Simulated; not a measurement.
Geometry optimisation, DFT LDA, scalar-relativistic, plane waves, PAW.

The input (input.yaml):

```yaml
crystal:
  lattice:
    - [0.0, 3.89, 3.89]
    - [3.89, 0.0, 3.89]
    - [3.89, 3.89, 0.0]
  atoms:
    - { symbol: Mg, position: [0.0, 0.0, 0.0] }
    - { symbol: O, position: [0.25, 0.25, 0.25] }
    - { symbol: Mg, position: [0.0, 0.0, 0.5] }
    - { symbol: O, position: [0.25, 0.25, 0.75] }
    - { symbol: Mg, position: [0.0, 0.5, 0.0] }
    - { symbol: O, position: [0.25, 0.75, 0.25] }
    - { symbol: Mg, position: [0.0, 0.5, 0.5] }
    - { symbol: O, position: [0.25, 0.75, 0.75] }
    - { symbol: Mg, position: [0.5, 0.0, 0.0] }
    - { symbol: O, position: [0.75, 0.25, 0.25] }
    - { symbol: Mg, position: [0.5, 0.0, 0.5] }
    - { symbol: O, position: [0.75, 0.25, 0.75] }
    - { symbol: Mg, position: [0.5, 0.5, 0.0] }
    - { symbol: O, position: [0.75, 0.75, 0.25] }
    - { symbol: Mg, position: [0.5, 0.5, 0.5] }
    - { symbol: O, position: [0.75, 0.75, 0.75] }
    - { symbol: P, position: [0.125951, 0.6038991, 0.1512871], spin: 1.0 }
magnetization:
  spin_polarized: true
basis:
  ecutwfc: 420.0
kpoints:
  mp_grid: { grid: [2, 2, 2] }
hamiltonian:
  xc: lda
  pseudopotentials: { kind: paw, paw: { folder: soft_1 } }
scf:
  occupations: { method: gaussian, width: 0.02 }
  lower_state_search: "off"
relax:
  f_tol: 0.03
  max_steps: 60
  adjacent_minimum: "off"
```

Command:

```bash
$ dft run input.yaml --threads 2 --pin off --max-ram 5120MiB --backend cpu --events-out ev --progress --plain --runs-dir out
```

Question: Where does it end, and by what steps?

Answer: It converged. The force dipped under the threshold on the way, but the program's further checks kept it going. Limits of this set-up: coarse k mesh, PAW files made for another functional. After 11 steps the energy has fallen by 21.800 eV; Mg7 moved furthest, 0.93 Å. The start is strongly strained (largest force component 18 eV/Å), so its close contacts needn't be bonds. Parted: O2–Mg7 (1.95 → 2.75 Å), O6–Mg7 (1.95 → 2.75 Å), Mg7–O14 (1.95 → 2.73 Å), O8–P17 (1.80 → 2.72 Å), O14–P17 (1.69 → 2.31 Å). Joined: Mg7–O10 (3.37 → 2.17 Å).

| step | energy less start (eV) | largest force component (eV/Å) | accepted |
| --- | --- | --- | --- |
| 0 | 0.0000 | 18.229 | yes |
| 1 | -10.4350 | 9.423 | yes |
| 2 | -16.4627 | 3.474 | yes |
| 3 | -17.6093 | 4.233 | yes |
| 4 | -18.9159 | 2.871 | yes |
| 5 | -20.1443 | 2.594 | yes |
| 6 | -21.1927 | 2.253 | yes |
| 7 | -21.6371 | 1.417 | yes |
| 8 | -21.7490 | 0.661 | yes |
| 9 | -21.7989 | 0.153 | yes |
| 10 | -21.8001 | 0.019 | yes |
| 11 | -21.8001 | 0.019 | yes |

```xyz
17
Lattice="0.0000 3.8900 3.8900 3.8900 0.0000 3.8900 3.8900 3.8900 0.0000" Properties=species:S:1:pos:R:3
Mg -0.107 0.043 -0.104
O 1.731 1.897 1.766
Mg 1.963 1.777 -0.020
O 3.873 4.108 1.958
Mg 2.045 0.043 2.049
O 4.067 1.897 4.100
Mg 4.385 2.555 1.446
O 5.760 3.621 3.962
Mg -0.051 1.981 1.992
O 1.788 3.718 4.043
Mg 1.940 3.759 2.043
O 3.814 5.735 3.827
Mg 1.695 1.503 4.137
O 3.954 3.782 5.768
Mg 3.789 3.760 3.892
O 5.894 5.735 5.908
P 3.078 1.846 2.753
```

The run took 46 s on 2 threads of Arm Neoverse V2, with other jobs on the host, peak memory 0.45 GiB.
